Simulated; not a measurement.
# Hf3CrF: a trial structure relaxed, part 2 of 3

Where does this trial cell of Hf3CrF go when cell and atoms are let free?

DFT PBE, scalar-relativistic, plane waves, PAW. The steps go on from the part before.

## (4) Full relaxation

The end of the coarse run is made exact in the group found at a tolerance of 0.06 Å and reduced to its primitive cell.

File input.yaml:

```yaml
crystal:
  lattice:
    - [4.4862146717, 0.0, 0.0]
    - [0.0, 4.4862146717, 0.0]
    - [0.0, 0.0, 4.4862146717]
  atoms:
    - { symbol: Hf, position: [0.0, 0.5, 0.5] }
    - { symbol: Hf, position: [0.5, 0.5, 0.0] }
    - { symbol: Hf, position: [0.5, 0.0, 0.5] }
    - { symbol: Cr, position: [0.0, 0.0, 0.0], spin: 3.52 }
    - { symbol: F, position: [0.5, 0.5, 0.5] }
basis:
  ecutwfc: 420
kpoints:
  mp_grid: { grid: [8, 8, 8] }
hamiltonian:
  xc: pbe
scf:
  occupations: { method: gaussian, width: 0.1 }
output:
  forces: true
  stress: true
  eigenvalues: true
  populations: true
  write_density: true
  write_potential: true
  elf: true
  volumetric_format: npy
magnetization:
  spin_polarized: true
relax:
  adjacent_minimum: "off"
  f_tol: 0.01
  max_steps: 80
  cell: { stress_tol: 0.05 }
```

The run is started by

```sh
$ dft run input.yaml --threads 1 --pin off --max-ram 2048MiB --backend cpu --events-out ev --progress --plain --runs-dir out
```

What it wrote:

```text
Warning: RAYON_NUM_THREADS=1 ignored (pool sized by the plan → 1); use --threads N
Engine: dft, aarch64-unknown-linux-gnu
Pseudopotentials: kind: paw
Pseudopotential: Hf, paw, valence charge 26, recommended cutoff 420 eV (normal), Hf.paw
Pseudopotential: Cr, paw, valence charge 14, recommended cutoff 420 eV (normal), Cr.paw
Pseudopotential: F, paw, valence charge 7, recommended cutoff 420 eV (normal), F.paw
Functional definition: PBE
  parameter kappa = 0.804
  parameter beta = 0.06672455060314922
  exchange = pbe_x(kappa = kappa, mu = beta*pi^2/3)
  correlation = pbe_c(beta = beta)
Crystal: 5 atoms, lattice volume = 90.290 Å³
Basis set: ecut = 420 eV, 1791 PW (Γ), exchange–correlation on 60×60×60 points (8 copies of the dense FFT grid, shifted against one another)
Bands: 62, of which v1, the nominal top of the filled ones, is band 50 counted from 1 (49 counted from 0)
Symmetry: 48 space group operations
Space group: Pm-3m (ITA 221), of the structure as read, at distance tolerance 4.5e-5 Å
Magnetic group: BNS 221.92 (UNI 1594), of the structure as read, at distance tolerance 4.5e-5 Å
k-points: 35 of 512
Non-local potential: Hf, projectors of the file, l = 0: 3, l = 1: 2, l = 2: 2, l = 3: 3
Non-local potential: Cr, projectors of the file, l = 0: 3, l = 1: 2, l = 2: 3, l = 3: 1
Non-local potential: F, projectors of the file, l = 0: 2, l = 1: 2, l = 2: 1
PAW form: soft (Blöchl's): semilocal exchange-correlation on the pseudo side does not see the compensation charge
PAW one-centre angular grid: Hf, 590 points (default); XC on 64 Gauss nodes
PAW one-centre angular grid: Cr, 590 points (default); XC on 64 Gauss nodes
PAW one-centre angular grid: F, 110 points (default); XC on 64 Gauss nodes
Initial density: superposition of atomic densities (chi_scale 0.1, normalization cell, long waves kept (reshape's long-wave potential 0.05 eV rms))
Starting moments: Σ|m| = 3.52 μB on 1 of 5 sites
Initial wavefunctions: pseudopotential atomic-orbital guess
Functional: x = pbe(κ = 0.804, μ = 0.2195149727645171), c = pbe(β = 0.06672455060314922)
SCF iter   1: F=—  HF=-51374.219848 eV  |F-HF|=—  |Δ(HF+E_count)|=         —  Δρ=2.00e-1 (↑2.00e-1 ↓1.91e-1)  dr2=1.57e2  dr2_m=4.08e-1  M=2.387 μB ∫|m|=3.387 μB  β_m=0.30  ethr=3.10e-3  ⟨swp⟩=5.3  Hψ=12918  notcnv=0  defer=2
Mixer restart at iter 1: flushing history
preconditioner: auto → Kerker (q_TF=auto, 2.770 Å⁻¹)  [metal: Δε(μ)=0.014 eV  Ē_g=17.390 eV  σ=0.100 eV  W_gap=0.08  n_scr=26 (ndim 8)  ℏωp=36.0 eV  f_vac=0.000  D(μ)=7.19/eV (n_scr^D=80)]
spin=Collinear: Kerker preconditioning applied to the charge; magnetization (m = ρ↑ − ρ↓) channel mixes plain (no charge-response kernel on spin).
SCF iter   2: F=—  HF=-51352.494117 eV  |F-HF|=—  |Δ(HF+E_count)|=    2.17e1  Δρ=4.70e-2 (↑4.70e-2 ↓4.04e-2)  dr2=1.40e1  dr2_m=8.33e-2  M=2.201 μB ∫|m|=3.676 μB  β_m=0.34  ethr=3.10e-3  ⟨swp⟩=4.0  Hψ=11880  notcnv=0  defer=373
SCF iter   3: F=—  HF=-51350.565843 eV  |F-HF|=—  |Δ(HF+E_count)|=    1.93e0  Δρ=2.71e-2 (↑2.66e-2 ↓2.71e-2)  dr2=5.99e0  dr2_m=1.81e-2  M=2.092 μB ∫|m|=3.825 μB  β_m=0.63  ethr=3.10e-3  ⟨swp⟩=2.6  Hψ=7132  notcnv=0  defer=348
SCF iter   4: F=—  HF=-51348.706123 eV  |F-HF|=—  |Δ(HF+E_count)|=    1.86e0  Δρ=1.20e-2 (↑1.20e-2 ↓1.06e-2)  dr2=8.56e-1  dr2_m=2.48e-3  M=2.049 μB ∫|m|=3.910 μB  β_m=0.62  ethr=3.10e-3  ⟨swp⟩=3.4  Hψ=8657  notcnv=0  defer=329
SCF iter   5: F=—  HF=-51348.385376 eV  |F-HF|=—  |Δ(HF+E_count)|=   3.21e-1  Δρ=7.21e-3 (↑7.21e-3 ↓4.73e-3)  dr2=1.05e-1  dr2_m=1.12e-2  M=2.180 μB ∫|m|=3.938 μB  β_m=0.69  ethr=8.64e-4  ⟨swp⟩=2.4  Hψ=8230  notcnv=0  defer=359
SCF iter   6: F=—  HF=-51348.409897 eV  |F-HF|=—  |Δ(HF+E_count)|=         —  Δρ=4.99e-3 (↑4.99e-3 ↓4.94e-3)  dr2=2.05e-2  dr2_m=1.76e-2  M=2.324 μB ∫|m|=4.043 μB  β_m=0.69  ethr=1.06e-4  ⟨swp⟩=2.0  Hψ=7663  notcnv=0  defer=364
Mixer restart at iter 6: flushing history
SCF iter   7: F=—  HF=-51348.407643 eV  |F-HF|=—  |Δ(HF+E_count)|=   2.25e-3  Δρ=3.05e-3 (↑1.42e-3 ↓3.05e-3)  dr2=1.67e-2  dr2_m=1.58e-3  M=2.335 μB ∫|m|=4.042 μB  β_m=0.73  ethr=2.07e-5  ⟨swp⟩=2.0  Hψ=7844  notcnv=0  defer=363
SCF iter   8: F=—  HF=-51348.410081 eV  |F-HF|=—  |Δ(HF+E_count)|=   2.44e-3  Δρ=1.90e-3 (↑1.90e-3 ↓1.45e-3)  dr2=2.79e-3  dr2_m=1.72e-3  M=2.359 μB ∫|m|=4.061 μB  β_m=0.74  ethr=1.69e-5  ⟨swp⟩=2.0  Hψ=7964  notcnv=0  defer=364
SCF iter   9: F=—  HF=-51348.407154 eV  |F-HF|=—  |Δ(HF+E_count)|=   2.93e-3  Δρ=3.76e-4 (↑3.76e-4 ↓3.24e-4)  dr2=4.68e-4  dr2_m=2.11e-6  M=2.371 μB ∫|m|=4.063 μB  β_m=0.78  ethr=2.82e-6  ⟨swp⟩=2.0  Hψ=7731  notcnv=0  defer=364
SCF iter  10: F=—  HF=-51348.407360 eV  |F-HF|=—  |Δ(HF+E_count)|=   2.06e-4  Δρ=2.70e-4 (↑2.70e-4 ↓2.55e-4)  dr2=2.02e-4  dr2_m=1.44e-6  M=2.375 μB ∫|m|=4.061 μB  β_m=0.89  ethr=4.72e-7  ⟨swp⟩=2.0  Hψ=7734  notcnv=0  defer=364
SCF iter  11: F=—  HF=-51348.407482 eV  |F-HF|=—  |Δ(HF+E_count)|=   1.23e-4  Δρ=1.81e-4 (↑1.81e-4 ↓1.69e-4)  dr2=1.45e-4  dr2_m=5.24e-7  M=2.376 μB ∫|m|=4.059 μB  β_m=0.94  ethr=2.04e-7  ⟨swp⟩=2.0  Hψ=6791  notcnv=0  defer=364
SCF iter  12: F=—  HF=-51348.407470 eV  |F-HF|=—  |Δ(HF+E_count)|=   1.20e-5  Δρ=4.18e-5 (↑4.18e-5 ↓2.85e-5)  dr2=5.72e-6  dr2_m=2.00e-7  M=2.377 μB ∫|m|=4.057 μB  β_m=0.97  ethr=1.47e-7  ⟨swp⟩=2.4  Hψ=6483  notcnv=0  defer=364
SCF iter  13: F=—  HF=-51348.407349 eV  |F-HF|=—  |Δ(HF+E_count)|=   1.21e-4  Δρ=9.12e-5 (↑9.12e-5 ↓2.63e-5)  dr2=1.23e-5  dr2_m=1.11e-6  M=2.378 μB ∫|m|=4.057 μB  β_m=0.97  ethr=5.77e-9  ⟨swp⟩=2.1  Hψ=7835  notcnv=0  defer=364
SCF iter  14: F=—  HF=-51348.407348 eV  |F-HF|=—  |Δ(HF+E_count)|=   1.72e-6  Δρ=2.15e-5 (↑2.15e-5 ↓1.50e-5)  dr2=1.13e-6  dr2_m=2.63e-8  M=2.378 μB ∫|m|=4.056 μB  β_m=0.98  ethr=5.77e-9  ⟨swp⟩=2.0  Hψ=7793  notcnv=0  defer=364
SCF iter  15: F=—  HF=-51348.407348 eV  |F-HF|=—  |Δ(HF+E_count)|=   3.36e-8  Δρ=4.88e-6 (↑4.88e-6 ↓2.27e-6)  dr2=4.39e-8  dr2_m=2.80e-9  M=2.378 μB ∫|m|=4.056 μB  β_m=0.99  ethr=1.14e-9  ⟨swp⟩=2.1  Hψ=6586  notcnv=0  defer=364
SCF iter  16: F=-51348.407348 eV  HF=-51348.407348 eV  |F-HF|=4.28e-9  |Δ(HF+E_count)|=  1.46e-10  Δρ=1.79e-6 (↑1.79e-6 ↓4.99e-7)  dr2=4.80e-9  dr2_m=5.72e-10  M=2.378 μB ∫|m|=4.056 μB  ethr=4.43e-11  ⟨swp⟩=12.1  Hψ=30441  notcnv=0
SCF 1 converged in 16 iterations: F = -51348.407348 eV  dr2 = 4.80e-9
relax step   1: F+E_penalty+E_count = -51348.40734767 eV  Δ(F+E_penalty+E_count) = +0.000e0 eV  max|allowed force component| = 5.806e-29 eV/Å  Δτ_max = 0.0000 Å  P = -0.206 GPa  Ω = 90.290 Å³  (16 SCF iters, dr2 threshold 1.00e-7 eV, accepted)
[... 18 lines left out ...]
relax step   2: F+E_penalty+E_count = -51348.40770111 eV  Δ(F+E_penalty+E_count) = -3.534e-4 eV  max|allowed force component| = 1.509e-29 eV/Å  Δτ_max = 0.0000 Å  P = +0.118 GPa  Ω = 90.031 Å³  energy of the carried Pulay correction = +2.813e-4 eV  (10 SCF iters, dr2 threshold 1.06e-7 eV, accepted)
[... 15 lines left out ...]
relax step   3: F+E_penalty+E_count = -51348.40763354 eV  Δ(F+E_penalty+E_count) = +6.757e-5 eV  max|allowed force component| = 1.315e-29 eV/Å  Δτ_max = 0.0000 Å  P = -0.000 GPa  Ω = 90.125 Å³  energy of the carried Pulay correction = +1.792e-4 eV  (10 SCF iters, dr2 threshold 3.47e-8 eV, accepted)
[... 13 lines left out ...]
relax step   4: F+E_penalty+E_count = -51348.40745376 eV  Δ(F+E_penalty+E_count) = +1.798e-4 eV  max|allowed force component| = 2.104e-29 eV/Å  Δτ_max = 0.0000 Å  P = -0.004 GPa  Ω = 90.125 Å³  stress off target by 3.58e-3 GPa  SCF on the basis re-selected at this cell (its energy is not comparable with the rows above)  (8 SCF iters)
basis re-selected at this cell: Δ(F+E_penalty+E_count) = +1.798e-4 eV, ΔP = -0.003 GPa vs the last step (what re-selecting the basis moved, of the pressure what is left beyond the Pulay correction that the steps carried, after the strain that the cell walked since its last selection, with what the two solves' SCF thresholds leave and, on support functions, any second-order correction that the steps lacked; it is no measure of the basis error at this ecutwfc). This SCF's stress stands 3.58e-3 GPa from its target on what of the cell is left free (relax.cell.stress_tol is 5.00e-2 GPa) and its largest allowed force component is 2.10e-29 eV/Å (relax.f_tol is 1.00e-2 eV/Å): within both
SCF converged after 8 iterations
Magnetization: 2.3771 μB (50.6885 up, 48.3115 down)
Absolute magnetization: 4.0511 μB (∫|ρ↑−ρ↓|, with the PAW one-centre terms)
Spin contamination: 0.6718 ħ² per cell (⟨S²⟩ above its minimum at these occupations)
Per-site moments (μB) at R_I (Å): [(-0.09080496546658194, 0.9247172379229872), (-0.09080496546658236, 0.9247172379229872), (-0.09080496546658132, 0.9247172379229872), (3.0539832736076, 1.3077476592308765), (-0.018961037199317975, 0.9247172379229872)]
Free energy (F): -51348.407454 eV
Harris-Foulkes:  -51348.407454 eV  (|F-HF|=5.82e-11)
Internal energy: -51348.388481 eV  (E = F + TS)
E sigma→0 (E₀):  -51348.397968 eV
Entropy (-TS):   -0.018972 eV (-3.794 meV/atom)
Fermi energy:    18.313491 eV
--- Per-component energies (eV) ---
  E_band       = -200.687919
  E_kinetic    = 1818.230224
  E_local      = -18027.456412  (includes V_loc(G=0)·N_el)
  E_nonlocal   = -3578.986360
  E_hartree    = 8349.012767
  E_xc         = -1116.364642
  E_vxc        = -1074.830861  (∫ρ·V_xc dr)
  E_paw        = -22178.553540  (= ΣΔE_a)
  E_vpaw       = 3964.327536  (= ΣTr[D̂ρ^β])
  E_aug_tail   = 0.002432  (compensation charges beyond the density's cutoff)
  E_ewald      = -16614.272952
  E_smearing   = -0.018972  (= −TS)
  E_closure    = 0.000000  (closes the sum)
  Σ components = -51348.407454   (vs F -51348.407454, Δ=0.00e0)
--- Forces (eV/Å), atoms counted from 1 ---
  atom   1  Hf    -0.00000000     0.00000000     0.00000000
  atom   2  Hf    -0.00000000     0.00000000    -0.00000000
  atom   3  Hf    -0.00000000     0.00000000     0.00000000
  atom   4  Cr    -0.00000000    -0.00000000     0.00000000
  atom   5  F      0.00000000    -0.00000000     0.00000000
  max |Σ_I F_I| component: 2.52e-29 eV/Å
--- Stress (GPa, compression-positive) ---
       -0.003582       0.000000      -0.000000
        0.000000      -0.003582      -0.000000
       -0.000000      -0.000000      -0.003582
  P = ⅓ Tr σ = -0.0036 GPa (-0.036 kbar)
--- Band table (eV; the first three rows and the last of 70) ---
  k-point 0 ↑: bands = ["-54.3004", "-44.1621", "-44.0977", "-44.0977", "-25.6283", "-25.6283", "-25.6283", "-13.3075", "-13.3075", "-13.3075", "-12.5764", "-12.5764", "-12.5764", "-12.5429", "-12.5429", "-12.5429", "-11.4104", "5.6630", "5.6630", "5.6630", "5.8532", "5.8532", "5.8532", "5.8646", "5.8646", "5.8646", "5.8909", "5.9189", "5.9189", "5.9189", "5.9475", "5.9475", "5.9475", "5.9484", "5.9484", "5.9724", "5.9724", "5.9724", "7.8685", "7.8685", "7.8685", "11.7905", "15.2307", "15.2307", "15.5849", "15.5849", "15.5849", "17.8055", "17.8055", "17.8055", "18.8954", "19.0001", "19.0001", "20.5364", "20.5364", "20.5364", "21.6896", "21.6896", "21.6896", "21.8849", "21.8849", "24.2583"]
[... 3 lines left out ...]
--- Relaxed structure (3 steps of the walk, 3 accepted, 1 SCFs on fresh bases) ---
  F+E_penalty+E_count = -51348.40745376 eV   max|allowed force component| = 2.104e-29 eV/Å   (the final SCF, on the basis selected at the relaxed cell)
  cell:  # Å, volume = 90.1249 Å³
    - [4.4834775172023615, 8.024708101613486e-36, -6.419766481290786e-35]
    - [8.024708101613486e-36, 4.4834775172023615, 0.0]
    - [-6.419766481290786e-35, 0.0, 4.4834775172023615]
  atoms:
    - { symbol: Hf, position: [-1.1738659600767748e-37, 0.5, 0.5] }
    - { symbol: Hf, position: [0.5, 0.5, 1.3974594642984706e-39] }
    - { symbol: Hf, position: [0.5, -4.6116162714292407e-38, 0.5] }
    - { symbol: Cr, position: [1.9005448851946054e-37, -2.864791926080261e-38, -5.4500919563117e-38] }
    - { symbol: F, position: [0.5, 0.5, 0.5] }
--- Löwdin populations: 5 sites ---
  site symbol       q [e]    m [muB]
     0     Hf     25.8469    -0.2862
     1     Hf     25.8469    -0.2862
     2     Hf     25.8469    -0.2862
     3     Cr     13.7391     3.2502
     4      F      7.2175    -0.0135
  spilling = 0.005076 (of n_electrons = 99.000000)
```

Run time: 2.1 min. Hardware: 1 thread of Arm Neoverse V2, shared host; peak memory 0.59 GiB.

The steps of the relaxation:

| step | energy from step 1 (eV/cell) | largest force component (eV/Å) | pressure (GPa) | volume (Å³) |
| --- | --- | --- | --- | --- |
| 1 | 0.0000 | 0.0000 | -0.21 | 90.29 |
| 2 | -0.0004 | 0.0000 | 0.12 | 90.03 |
| 3 | -0.0003 | 0.0000 | 0.00 | 90.12 |
| 4 | -0.0001 | 0.0000 | 0.00 | 90.12 |

Step 1 is the start. Step 4 repeats the geometry before it on a plane-wave basis chosen anew for that cell, so its energy need not be comparable with the rows above.

|  | before | after | change |
| --- | --- | --- | --- |
| a (Å) | 4.486 | 4.483 | -0.1 % |
| b (Å) | 4.486 | 4.483 | -0.1 % |
| c (Å) | 4.486 | 4.483 | -0.1 % |
| volume (Å³/atom) | 18.06 | 18.02 | -0.2 % |
| shortest distance (Å) | 2.243 | 2.242 | -0.1 % |
| space group (0.01 Å) | Pm-3m | Pm-3m | same |

Forces and stress were held to the start's 48 operations: a distortion of lower symmetry was not tested.

Site by site:

```
atom  moment in the atom's sphere (μB)  Löwdin electrons
 Hf1                             -0.09             25.85
 Hf2                             -0.09             25.85
 Hf3                             -0.09             25.85
 Cr4                              3.05             13.74
  F5                             -0.02              7.22
```

The Löwdin counts miss 0.50 of the 99 electrons, which the atomic orbitals do not span, so they are no charges.

Density in a lattice plane of the grid's cell (edges 4.48 and 4.48 Å, at 0.500 of the third edge), which holds Hf and F.

Values in e/Å³, 12 rows by 12 columns:
```
 0.12  0.13  0.15  0.29  2.05 10.35 17.88 10.35  2.05  0.29  0.15  0.13
 0.14  0.15  0.17  0.21  0.57  2.00  3.27  2.00  0.57  0.21  0.17  0.15
 0.35  0.29  0.21  0.19  0.22  0.33  0.42  0.33  0.22  0.19  0.21  0.29
 3.50  2.05  0.57  0.22  0.28  0.65  0.98  0.65  0.28  0.22  0.57  2.05
18.79 10.35  2.00  0.33  0.65  3.18  6.25  3.18  0.65  0.33  2.00 10.35
32.72 17.88  3.27  0.42  0.98  6.25 12.23  6.25  0.98  0.42  3.27 17.88
18.79 10.35  2.00  0.33  0.65  3.18  6.25  3.18  0.65  0.33  2.00 10.35
 3.50  2.05  0.57  0.22  0.28  0.65  0.98  0.65  0.28  0.22  0.57  2.05
 0.35  0.29  0.21  0.19  0.22  0.33  0.42  0.33  0.22  0.19  0.21  0.29
 0.14  0.15  0.17  0.21  0.57  2.00  3.27  2.00  0.57  0.21  0.17  0.15
 0.12  0.13  0.15  0.29  2.05 10.35 17.88 10.35  2.05  0.29  0.15  0.13
 0.12  0.12  0.14  0.35  3.50 18.79 32.72 18.79  3.50  0.35  0.14  0.12
```
Columns run along the first of these edges and rows up along the second, over one cell in 12 and 12 even steps from the bottom left corner. Atoms in the plane (fractional): Hf at (1.00, 0.50), Hf at (0.50, 0.00), F at (0.50, 0.50).

ELF in the same plane.

Ten even steps from ' ' (0.07) to '@' (0.84):
```
++++==--::    ::**%%@@@@@@@@@@%%**::    ::--==++
======--::....::++##@@@@@@@@@@##++::....::--====
::::------::....--++**######**++--....::------::
    ..::::::::......::::::::::......::::::::..  
      ....::....                  ....::....    
----::::....        ..::::::..        ....::::--
%%####++::      ..==##%%%%%%##==..      ::++####
@@@@@@%%==..  ..==##@@@@@@@@@@##==..  ..==%%@@@@
@@@@@@@@**..  ..**@@@@%%##%%@@@@**..  ..**@@@@@@
@@@@@@@@**::  ::##@@%%**++**%%@@##::  ::**@@@@@@
@@@@@@@@**..  ..**@@@@%%##%%@@@@**..  ..**@@@@@@
@@@@@@%%==..  ..==##@@@@@@@@@@##==..  ..==%%@@@@
%%####++::      ..==##%%%%%%##==..      ::++####
----::::....        ..::::::..        ....::::--
      ....::....                  ....::....    
    ..::::::::......::::::::::......::::::::..  
::::------::....--++**######**++--....::------::
======--::....::++##@@@@@@@@@@##++::....::--====
++++==--::    ::**%%@@@@@@@@@@%%**::    ::--==++
++++==--..    --**@@@@@@@@@@@@@@**--    ..--==++
```
Columns run along the first of these edges and rows up along the second, over one cell in 24 and 20 even steps from the bottom left corner. Atoms in the plane (fractional): Hf at (1.00, 0.50), Hf at (0.50, 0.00), F at (0.50, 0.50).

Both are smooth fields of the valence electrons: close to the nuclei they are not physical.

Spin density (up less down) in a lattice plane of the grid's cell (edges 4.48 and 4.48 Å, at 0.500 of the third edge), which holds Hf and F.

Ten even steps from '0' (-0.04 e/Å³) to '9' (0.00 e/Å³):
```
666654321244444212345666
666554321246664212345566
555554433457875433445555
544444455679997655444444
333445567789998776554433
111245678899999887654211
111246789999999998764211
432357899987778999875323
445689999863236899998654
236899999851015899999863
445689999863236899998654
432357899987778999875323
111246789999999998764211
111245678899999887654211
333445567789998776554433
544444455679997655444444
555554433457875433445555
666554321246664212345566
666654321244444212345666
666654311343234311345666
```
Columns run along the first of these edges and rows up along the second, over one cell in 24 and 20 even steps from the bottom left corner. Atoms in the plane (fractional): Hf at (1.00, 0.50), Hf at (0.50, 0.00), F at (0.50, 0.50).

Maxima of ELF outside the ion cores: 0.80 in the shell around F, 0.5 Å from F; 0.69 between the atoms, 1.8 Å from Cr.

(Continued in part 3 of 3.)
